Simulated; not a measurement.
# ZrIr: biaxial against axial strain, part 2 of 2

This session takes ZrIr and sets out to map the energy over biaxial and axial strain.

DFT LDA, scalar-relativistic, plane waves, PAW. Earlier steps stand in the parts before.

### Step 16. At p = -0.015, q = 0.000

Contents of input.yaml:

```yaml
crystal:
  lattice:
    - [3.26823, 0.0, 0.0]
    - [0.0, 3.26823, 0.0]
    - [0.0, 0.0, 3.318]
  atoms:
    - { symbol: Zr, position: [0.5, 0.5, 0.5] }
    - { symbol: Ir, position: [0.0, 0.0, 0.0] }
basis:
  ecutwfc: 420
kpoints:
  mp_grid: { grid: [14, 14, 14] }
hamiltonian:
  xc: lda
scf:
  occupations: { method: gaussian, width: 0.15 }
output:
  forces: true
  stress: true
  eigenvalues: true
```

Log (excerpt; [...] marks lines left out):

```text
Warning: RAYON_NUM_THREADS=1 ignored (pool sized by the plan → 1); use --threads N
[...]
Pseudopotentials: kind: paw
Pseudopotential: Zr, paw, valence charge 12, recommended cutoff 420 eV (normal), Zr.paw
Pseudopotential: Ir, paw, valence charge 17, recommended cutoff 420 eV (normal), Ir.paw
Functional definition: SPW92
[...]
Crystal: 2 atoms, lattice volume = 35.441 Å³
Basis set: ecut = 420 eV, 707 PW (Γ)
Bands: 19, of which v1, the nominal top of the filled ones, is band 15 counted from 1 (14 counted from 0)
Symmetry: 16 space group operations
Space group: P4/mmm (ITA 123), of the structure as read, at distance tolerance 3.3e-5 Å
k-points: 288 of 2744
[...]
SCF iter   1: F=—  HF=-15742.390253 eV  |F-HF|=—  |Δ(HF+E_count)|=         —  Δρ=7.36e-3  dr2=9.62e-3  ethr=1.77e-3  ⟨swp⟩=4.2  Hψ=21527  notcnv=0
[...]
SCF converged after 6 iterations
Free energy (F): -15742.389726 eV
[...]
E sigma→0 (E₀):  -15742.378085 eV
Entropy (-TS):   -0.023282 eV (-11.641 meV/atom)
Fermi energy:    19.412713 eV
[...]
--- Forces (eV/Å), atoms counted from 1 ---
  atom   1  Zr     0.00000000    -0.00000000     0.00000000
  atom   2  Ir    -0.00000000     0.00000000     0.00000000
[...]
--- Stress (GPa, compression-positive) ---
       -7.405313       0.000000       0.000000
        0.000000      -7.405313       0.000000
        0.000000       0.000000      -6.366812
  P = ⅓ Tr σ = -7.0591 GPa (-70.591 kbar)
--- Band table (eV; the first three rows and the last of 288) ---
  k-point 0: bands = ["-72.8445", "-29.7280", "-29.6497", "-29.6497", "-29.6354", "-7.6400", "-7.6123", "-7.6123", "11.1409", "13.9087", "13.9168", "16.9527", "16.9527", "17.0603", "20.6711", "20.8726", "23.8189", "23.8316", "23.8316"]
[...]
```

It took 3.4 s on 1 thread of an x86-64 CPU, shared host; peak memory 0.48 GiB.

### Step 17. At p = -0.015, q = 0.030

Edit input.yaml of step 16 so:

```diff
@@ -4,3 +4,3 @@
     - [0.0, 3.26823, 0.0]
-    - [0.0, 0.0, 3.318]
+    - [0.0, 0.0, 3.41754]
   atoms:
```

Log (excerpt; [...] marks lines left out):

```text
[...]
SCF converged after 6 iterations
Free energy (F): -15742.328576 eV
[...]
E sigma→0 (E₀):  -15742.318490 eV
Entropy (-TS):   -0.020172 eV (-10.086 meV/atom)
Fermi energy:    18.730515 eV
[...]
--- Forces (eV/Å), atoms counted from 1 ---
  atom   1  Zr     0.00000000    -0.00000000    -0.00000000
  atom   2  Ir    -0.00000000     0.00000000     0.00000000
[...]
--- Stress (GPa, compression-positive) ---
      -12.467304      -0.000000       0.000000
       -0.000000     -12.467304      -0.000000
        0.000000      -0.000000     -12.324434
  P = ⅓ Tr σ = -12.4197 GPa (-124.197 kbar)
--- Band table (eV; the first three rows and the last of 288) ---
  k-point 0: bands = ["-73.4773", "-30.4727", "-30.2749", "-30.2749", "-30.2552", "-8.4123", "-8.3419", "-8.3419", "10.6143", "13.4357", "13.4757", "16.3033", "16.3033", "16.6096", "19.7599", "20.3063", "22.9697", "23.0034", "23.0034"]
[...]
```

Run time: 3.9 s. Hardware: 1 thread of an x86-64 CPU, shared host; peak memory 0.49 GiB.

### Step 18. Point p = 0.000, q = -0.015

Edit input.yaml of step 17 so:

```diff
@@ -2,5 +2,5 @@
   lattice:
-    - [3.26823, 0.0, 0.0]
-    - [0.0, 3.26823, 0.0]
-    - [0.0, 0.0, 3.41754]
+    - [3.318, 0.0, 0.0]
+    - [0.0, 3.318, 0.0]
+    - [0.0, 0.0, 3.26823]
   atoms:
```

Log (excerpt; [...] marks lines left out):

```text
Warning: RAYON_NUM_THREADS=1 ignored (pool sized by the plan → 1); use --threads N
[...]
Pseudopotentials: kind: paw
Pseudopotential: Zr, paw, valence charge 12, recommended cutoff 420 eV (normal), Zr.paw
Pseudopotential: Ir, paw, valence charge 17, recommended cutoff 420 eV (normal), Ir.paw
Functional definition: SPW92
[...]
Crystal: 2 atoms, lattice volume = 35.980 Å³
Basis set: ecut = 420 eV, 723 PW (Γ)
Bands: 19, of which v1, the nominal top of the filled ones, is band 15 counted from 1 (14 counted from 0)
Symmetry: 16 space group operations
Space group: P4/mmm (ITA 123), of the structure as read, at distance tolerance 3.3e-5 Å
k-points: 288 of 2744
[...]
SCF iter   1: F=—  HF=-15742.361812 eV  |F-HF|=—  |Δ(HF+E_count)|=         —  Δρ=7.42e-3  dr2=9.85e-3  ethr=1.77e-3  ⟨swp⟩=4.2  Hψ=21516  notcnv=0
[...]
SCF converged after 6 iterations
Free energy (F): -15742.361242 eV
[...]
E sigma→0 (E₀):  -15742.349265 eV
Entropy (-TS):   -0.023954 eV (-11.977 meV/atom)
Fermi energy:    19.058476 eV
[...]
--- Forces (eV/Å), atoms counted from 1 ---
  atom   1  Zr     0.00000000    -0.00000000     0.00000000
  atom   2  Ir    -0.00000000     0.00000000     0.00000000
[...]
--- Stress (GPa, compression-positive) ---
       -9.479600       0.000000       0.000000
        0.000000      -9.479600       0.000000
        0.000000       0.000000     -10.374995
  P = ⅓ Tr σ = -9.7781 GPa (-97.781 kbar)
--- Band table (eV; the first three rows and the last of 288) ---
  k-point 0: bands = ["-73.1612", "-30.1128", "-29.9670", "-29.9533", "-29.9533", "-8.0164", "-8.0164", "-7.9892", "10.8706", "13.6765", "13.6841", "16.6144", "16.7233", "16.7233", "20.3020", "20.5037", "23.3894", "23.3894", "23.4017"]
[...]
```

Wall time 3.6 s (1 thread of an x86-64 CPU, shared host); peak memory 0.49 GiB.

### Step 19. At p = 0.000, q = 0.015

Edit input.yaml of step 18 so:

```diff
@@ -4,3 +4,3 @@
     - [0.0, 3.318, 0.0]
-    - [0.0, 0.0, 3.26823]
+    - [0.0, 0.0, 3.36777]
   atoms:
```

Log (excerpt; [...] marks lines left out):

```text
[...]
SCF converged after 6 iterations
Free energy (F): -15742.277101 eV
[...]
E sigma→0 (E₀):  -15742.264959 eV
Entropy (-TS):   -0.024286 eV (-12.143 meV/atom)
Fermi energy:    18.375732 eV
[...]
--- Forces (eV/Å), atoms counted from 1 ---
  atom   1  Zr     0.00000000     0.00000000     0.00000000
  atom   2  Ir    -0.00000000     0.00000000     0.00000000
[...]
--- Stress (GPa, compression-positive) ---
      -14.925726       0.000000       0.000000
        0.000000     -14.925726       0.000000
        0.000000       0.000000     -14.191494
  P = ⅓ Tr σ = -14.6810 GPa (-146.810 kbar)
--- Band table (eV; the first three rows and the last of 288) ---
  k-point 0: bands = ["-73.7790", "-30.8631", "-30.5731", "-30.5731", "-30.5588", "-8.7749", "-8.7509", "-8.7509", "10.3488", "13.2225", "13.2296", "16.0661", "16.0661", "16.1653", "19.5914", "19.7770", "22.5425", "22.5534", "22.5534"]
[...]
```

It took 2.8 s on 1 thread of an x86-64 CPU, shared host; peak memory 0.48 GiB.

### Step 20. p = 0.015, q = -0.030

Edit input.yaml of step 19 so:

```diff
@@ -2,5 +2,5 @@
   lattice:
-    - [3.318, 0.0, 0.0]
-    - [0.0, 3.318, 0.0]
-    - [0.0, 0.0, 3.36777]
+    - [3.36777, 0.0, 0.0]
+    - [0.0, 3.36777, 0.0]
+    - [0.0, 0.0, 3.21846]
   atoms:
```

Log (excerpt; [...] marks lines left out):

```text
[...]
SCF converged after 6 iterations
Free energy (F): -15742.330939 eV
[...]
E sigma→0 (E₀):  -15742.319648 eV
Entropy (-TS):   -0.022581 eV (-11.290 meV/atom)
Fermi energy:    18.705603 eV
[...]
--- Forces (eV/Å), atoms counted from 1 ---
  atom   1  Zr     0.00000000     0.00000000     0.00000000
  atom   2  Ir    -0.00000000    -0.00000000     0.00000000
[...]
--- Stress (GPa, compression-positive) ---
      -11.743459       0.000000       0.000000
        0.000000     -11.743459       0.000000
        0.000000       0.000000     -13.571638
  P = ⅓ Tr σ = -12.3529 GPa (-123.529 kbar)
--- Band table (eV; the first three rows and the last of 288) ---
  k-point 0: bands = ["-73.4768", "-30.4758", "-30.2916", "-30.2556", "-30.2556", "-8.3938", "-8.3938", "-8.3157", "10.6143", "13.4445", "13.4659", "16.1849", "16.5169", "16.5169", "19.7305", "20.3355", "22.9801", "22.9801", "23.0156"]
[...]
```

It took 2.7 s on 1 thread of an x86-64 CPU, shared host; peak memory 0.47 GiB.

### Step 21. At p = 0.015, q = 0.000

Edit input.yaml of step 20 so:

```diff
@@ -4,3 +4,3 @@
     - [0.0, 3.36777, 0.0]
-    - [0.0, 0.0, 3.21846]
+    - [0.0, 0.0, 3.318]
   atoms:
```

Log (excerpt; [...] marks lines left out):

```text
[...]
SCF converged after 6 iterations
Free energy (F): -15742.222339 eV
[...]
E sigma→0 (E₀):  -15742.210009 eV
Entropy (-TS):   -0.024659 eV (-12.330 meV/atom)
Fermi energy:    18.040888 eV
[...]
--- Forces (eV/Å), atoms counted from 1 ---
  atom   1  Zr    -0.00000000     0.00000000     0.00000000
  atom   2  Ir     0.00000000    -0.00000000     0.00000000
[...]
--- Stress (GPa, compression-positive) ---
      -16.626203       0.000000       0.000000
        0.000000     -16.626203       0.000000
        0.000000       0.000000     -17.322088
  P = ⅓ Tr σ = -16.8582 GPa (-168.582 kbar)
--- Band table (eV; the first three rows and the last of 288) ---
  k-point 0: bands = ["-74.0786", "-31.2303", "-30.8744", "-30.8597", "-30.8597", "-9.1340", "-9.1340", "-9.1107", "10.0973", "13.0018", "13.0074", "15.7468", "15.8468", "15.8468", "19.2408", "19.4275", "22.1355", "22.1355", "22.1462"]
[...]
```

Run time: 2.7 s. Hardware: 1 thread of an x86-64 CPU, shared host; peak memory 0.49 GiB.

### Step 22. Point p = 0.015, q = 0.030

Edit input.yaml of step 21 so:

```diff
@@ -4,3 +4,3 @@
     - [0.0, 3.36777, 0.0]
-    - [0.0, 0.0, 3.318]
+    - [0.0, 0.0, 3.41754]
   atoms:
```

Log (excerpt; [...] marks lines left out):

```text
Warning: RAYON_NUM_THREADS=1 ignored (pool sized by the plan → 1); use --threads N
[...]
Pseudopotentials: kind: paw
Pseudopotential: Zr, paw, valence charge 12, recommended cutoff 420 eV (normal), Zr.paw
Pseudopotential: Ir, paw, valence charge 17, recommended cutoff 420 eV (normal), Ir.paw
Functional definition: SPW92
[...]
Crystal: 2 atoms, lattice volume = 38.761 Å³
Basis set: ecut = 420 eV, 747 PW (Γ)
Bands: 19, of which v1, the nominal top of the filled ones, is band 15 counted from 1 (14 counted from 0)
Symmetry: 16 space group operations
Space group: P4/mmm (ITA 123), of the structure as read, at distance tolerance 3.4e-5 Å
k-points: 288 of 2744
[...]
SCF iter   1: F=—  HF=-15742.090298 eV  |F-HF|=—  |Δ(HF+E_count)|=         —  Δρ=7.84e-3  dr2=1.17e-2  ethr=1.77e-3  ⟨swp⟩=4.2  Hψ=21497  notcnv=0
[...]
SCF iter   6: F=-15742.089325 eV  HF=-15742.089325 eV  |F-HF|=4.63e-9  |Δ(HF+E_count)|=   1.23e-8  Δρ=4.06e-6  dr2=6.20e-9  ethr=1.52e-10  ⟨swp⟩=2.4  Hψ=19588  notcnv=0
[...]
SCF converged after 6 iterations
Free energy (F): -15742.089325 eV
[...]
E sigma→0 (E₀):  -15742.076819 eV
Entropy (-TS):   -0.025012 eV (-12.506 meV/atom)
Fermi energy:    17.395171 eV
[...]
--- Forces (eV/Å), atoms counted from 1 ---
  atom   1  Zr     0.00000000     0.00000000     0.00000000
  atom   2  Ir     0.00000000     0.00000000     0.00000000
[...]
--- Stress (GPa, compression-positive) ---
      -20.901470       0.000000       0.000000
        0.000000     -20.901470       0.000000
        0.000000       0.000000     -20.460497
  P = ⅓ Tr σ = -20.7545 GPa (-207.545 kbar)
--- Band table (eV; the first three rows and the last of 288) ---
  k-point 0: bands = ["-74.6629", "-31.9459", "-31.4471", "-31.4471", "-31.4335", "-9.8554", "-9.8348", "-9.8348", "9.6114", "12.5686", "12.5750", "15.2258", "15.2258", "15.3176", "18.5668", "18.7381", "21.3339", "21.3434", "21.3434"]
[...]
```

It took 2.9 s on 1 thread of an x86-64 CPU, shared host; peak memory 0.49 GiB.

### Step 23. At p = 0.030, q = -0.015

Edit input.yaml of step 22 so:

```diff
@@ -2,5 +2,5 @@
   lattice:
-    - [3.36777, 0.0, 0.0]
-    - [0.0, 3.36777, 0.0]
-    - [0.0, 0.0, 3.41754]
+    - [3.41754, 0.0, 0.0]
+    - [0.0, 3.41754, 0.0]
+    - [0.0, 0.0, 3.26823]
   atoms:
```

Log (excerpt; [...] marks lines left out):

```text
[...]
SCF converged after 6 iterations
Free energy (F): -15742.166383 eV
[...]
E sigma→0 (E₀):  -15742.155026 eV
Entropy (-TS):   -0.022713 eV (-11.356 meV/atom)
Fermi energy:    17.708383 eV
[...]
--- Forces (eV/Å), atoms counted from 1 ---
  atom   1  Zr     0.00000000    -0.00000000    -0.00000000
  atom   2  Ir     0.00000000     0.00000000     0.00000000
[...]
--- Stress (GPa, compression-positive) ---
      -18.549313      -0.000000       0.000000
       -0.000000     -18.549313      -0.000000
        0.000000      -0.000000     -19.718539
  P = ⅓ Tr σ = -18.9391 GPa (-189.391 kbar)
--- Band table (eV; the first three rows and the last of 288) ---
  k-point 0: bands = ["-74.3778", "-31.5759", "-31.1830", "-31.1464", "-31.1464", "-9.4912", "-9.4912", "-9.4249", "9.8588", "12.7811", "12.7977", "15.3425", "15.6484", "15.6484", "18.7037", "19.2630", "21.7483", "21.7483", "21.7793"]
[...]
```

Wall time 3 s (1 thread of an x86-64 CPU, shared host); peak memory 0.49 GiB.

### Step 24. At p = 0.030, q = 0.015

Edit input.yaml of step 23 so:

```diff
@@ -4,3 +4,3 @@
     - [0.0, 3.41754, 0.0]
-    - [0.0, 0.0, 3.26823]
+    - [0.0, 0.0, 3.36777]
   atoms:
```

Log (excerpt; [...] marks lines left out):

```text
[...]
SCF converged after 6 iterations
Free energy (F): -15742.012094 eV
[...]
E sigma→0 (E₀):  -15741.999469 eV
Entropy (-TS):   -0.025250 eV (-12.625 meV/atom)
Fermi energy:    17.078750 eV
[...]
--- Forces (eV/Å), atoms counted from 1 ---
  atom   1  Zr     0.00000000    -0.00000000     0.00000000
  atom   2  Ir     0.00000000    -0.00000000     0.00000000
[...]
--- Stress (GPa, compression-positive) ---
      -22.314560       0.000000       0.000000
        0.000000     -22.314560       0.000000
        0.000000       0.000000     -22.789645
  P = ⅓ Tr σ = -22.4729 GPa (-224.729 kbar)
--- Band table (eV; the first three rows and the last of 288) ---
  k-point 0: bands = ["-74.9464", "-32.2958", "-31.7330", "-31.7182", "-31.7182", "-10.1978", "-10.1978", "-10.1779", "9.3769", "12.3586", "12.3628", "14.9242", "15.0163", "15.0163", "18.2340", "18.4067", "20.9482", "20.9482", "20.9577"]
[...]
```

Run time: 3.6 s. Hardware: 1 thread of an x86-64 CPU, shared host; peak memory 0.5 GiB.

### Step 25. Point p = -0.015, q = -0.015

Edit input.yaml of step 24 so:

```diff
@@ -2,5 +2,5 @@
   lattice:
-    - [3.41754, 0.0, 0.0]
-    - [0.0, 3.41754, 0.0]
-    - [0.0, 0.0, 3.36777]
+    - [3.26823, 0.0, 0.0]
+    - [0.0, 3.26823, 0.0]
+    - [0.0, 0.0, 3.26823]
   atoms:
```

Log (excerpt; [...] marks lines left out):

```text
[...]
SCF converged after 6 iterations
Free energy (F): -15742.407055 eV
[...]
E sigma→0 (E₀):  -15742.394877 eV
Entropy (-TS):   -0.024355 eV (-12.178 meV/atom)
Fermi energy:    19.771672 eV
[...]
--- Forces (eV/Å), atoms counted from 1 ---
  atom   1  Zr     0.00000000    -0.00000000     0.00000000
  atom   2  Ir    -0.00000000     0.00000000    -0.00000000
[...]
--- Stress (GPa, compression-positive) ---
       -4.119247       0.000000       0.000000
        0.000000      -4.119247      -0.000000
        0.000000       0.000000      -4.119247
  P = ⅓ Tr σ = -4.1192 GPa (-41.192 kbar)
--- Band table (eV; the first three rows and the last of 120) ---
  k-point 0: bands = ["-72.5217", "-29.3389", "-29.3265", "-29.3265", "-29.3265", "-7.2315", "-7.2315", "-7.2315", "11.4170", "14.1483", "14.1483", "17.2934", "17.2934", "17.2934", "21.1485", "21.1485", "24.2663", "24.2663", "24.2663"]
[...]
```

Run time: 1.2 s. Hardware: 1 thread of an x86-64 CPU, shared host; peak memory 0.39 GiB.

### Step 26. p = -0.015, q = 0.015

Edit input.yaml of step 25 so:

```diff
@@ -4,3 +4,3 @@
     - [0.0, 3.26823, 0.0]
-    - [0.0, 0.0, 3.26823]
+    - [0.0, 0.0, 3.36777]
   atoms:
```

Log (excerpt; [...] marks lines left out):

```text
[...]
SCF converged after 6 iterations
Free energy (F): -15742.364177 eV
[...]
E sigma→0 (E₀):  -15742.353789 eV
Entropy (-TS):   -0.020775 eV (-10.388 meV/atom)
Fermi energy:    19.065889 eV
[...]
--- Forces (eV/Å), atoms counted from 1 ---
  atom   1  Zr     0.00000000    -0.00000000    -0.00000000
  atom   2  Ir    -0.00000000     0.00000000     0.00000000
[...]
--- Stress (GPa, compression-positive) ---
      -10.174834      -0.000000       0.000000
       -0.000000     -10.174834      -0.000000
        0.000000      -0.000000      -9.143729
  P = ⅓ Tr σ = -9.8311 GPa (-98.311 kbar)
--- Band table (eV; the first three rows and the last of 288) ---
  k-point 0: bands = ["-73.1628", "-30.1064", "-29.9657", "-29.9657", "-29.9446", "-8.0339", "-7.9827", "-7.9827", "10.8734", "13.6714", "13.6927", "16.6231", "16.6231", "16.8325", "20.2083", "20.5917", "23.3868", "23.4106", "23.4106"]
[...]
```

Run time: 2.6 s. Hardware: 1 thread of an x86-64 CPU, shared host; peak memory 0.47 GiB.

### Step 27. Point p = 0.015, q = -0.015

Edit input.yaml of step 26 so:

```diff
@@ -2,5 +2,5 @@
   lattice:
-    - [3.26823, 0.0, 0.0]
-    - [0.0, 3.26823, 0.0]
-    - [0.0, 0.0, 3.36777]
+    - [3.36777, 0.0, 0.0]
+    - [0.0, 3.36777, 0.0]
+    - [0.0, 0.0, 3.26823]
   atoms:
```

Log (excerpt; [...] marks lines left out):

```text
[...]
SCF converged after 6 iterations
Free energy (F): -15742.280085 eV
[...]
E sigma→0 (E₀):  -15742.268758 eV
Entropy (-TS):   -0.022655 eV (-11.327 meV/atom)
Fermi energy:    18.369254 eV
[...]
--- Forces (eV/Å), atoms counted from 1 ---
  atom   1  Zr     0.00000000     0.00000000     0.00000000
  atom   2  Ir    -0.00000000     0.00000000     0.00000000
[...]
--- Stress (GPa, compression-positive) ---
      -14.331749       0.000000       0.000000
        0.000000     -14.331749       0.000000
        0.000000       0.000000     -15.394575
  P = ⅓ Tr σ = -14.6860 GPa (-146.860 kbar)
--- Band table (eV; the first three rows and the last of 288) ---
  k-point 0: bands = ["-73.7784", "-30.8593", "-30.5832", "-30.5590", "-30.5590", "-8.7701", "-8.7701", "-8.7211", "10.3519", "13.2208", "13.2354", "15.9647", "16.1765", "16.1765", "19.4876", "19.8751", "22.5502", "22.5502", "22.5729"]
[...]
```

It took 3.5 s on 1 thread of an x86-64 CPU, shared host; peak memory 0.49 GiB.

### Step 28. At p = 0.015, q = 0.015

Edit input.yaml of step 27 so:

```diff
@@ -4,3 +4,3 @@
     - [0.0, 3.36777, 0.0]
-    - [0.0, 0.0, 3.26823]
+    - [0.0, 0.0, 3.36777]
   atoms:
```

Log (excerpt; [...] marks lines left out):

```text
[...]
SCF converged after 6 iterations
Free energy (F): -15742.158518 eV
[...]
E sigma→0 (E₀):  -15742.145473 eV
Entropy (-TS):   -0.026090 eV (-13.045 meV/atom)
Fermi energy:    17.714559 eV
[...]
--- Forces (eV/Å), atoms counted from 1 ---
  atom   1  Zr     0.00000000    -0.00000000    -0.00000000
  atom   2  Ir    -0.00000000     0.00000000    -0.00000000
[...]
--- Stress (GPa, compression-positive) ---
      -18.866878      -0.000000       0.000000
        0.000000     -18.866878       0.000000
        0.000000       0.000000     -18.866878
  P = ⅓ Tr σ = -18.8669 GPa (-188.669 kbar)
--- Band table (eV; the first three rows and the last of 120) ---
  k-point 0: bands = ["-74.3730", "-31.5926", "-31.1560", "-31.1560", "-31.1560", "-9.4889", "-9.4889", "-9.4889", "9.8506", "12.7860", "12.7860", "15.5307", "15.5307", "15.5307", "18.9912", "18.9912", "21.7334", "21.7334", "21.7334"]
[...]
```

It took 1.2 s on 1 thread of an x86-64 CPU, shared host; peak memory 0.4 GiB.

### Step 29. All points together

Energy above the undisturbed cell in meV/atom; points alike by symmetry are filled in, and a dash was not computed:

```
 p \ q  -0.030  -0.015  0.000  0.015  0.030
-0.030   -38.7   -46.2  -49.0  -46.0  -37.0
-0.015   -47.2   -42.4  -33.7  -20.9   -3.1
 0.000   -35.2   -19.5    0.0   22.6   48.8
 0.015    -4.3    21.1   50.0   81.9  116.5
 0.030    43.3    78.0  115.1  155.1  197.6
```

Pressure in GPa:

| p \ q | -0.030 | -0.015 | 0.000 | 0.015 | 0.030 |
| --- | --- | --- | --- | --- | --- |
| -0.030 | 6.0 | 2.4 | -1.0 | -4.2 | -7.2 |
| -0.015 | -1.0 | -4.1 | -7.1 | -9.8 | -12.4 |
| 0.000 | -7.0 | -9.8 | -12.3 | -14.7 | -16.9 |
| 0.015 | -12.4 | -14.7 | -16.9 | -18.9 | -20.8 |
| 0.030 | -17.0 | -18.9 | -20.8 | -22.5 | -24.0 |

### Step 30. Summary of results

This closing draws on all 2 parts.

| quantity | value |
| --- | --- |
| highest point | 197.6 meV/atom at (p, q) = (0.030, 0.030) |
| lowest point away from the origin | -49.0 meV/atom at (-0.030, 0.000) |

What this shows: Of the points run, the lowest is (-0.030, 0.000), 49.0 meV/atom below the undisturbed cell, which was taken as given and not relaxed at this level. At |p| = |q| = 0.030, points where p and q have the same sign cost 79.5 meV/atom on average, those of opposite sign 3.1: stretching in the plane is cheaper with a contraction along z. The runs treat Ir without spin-orbit coupling.
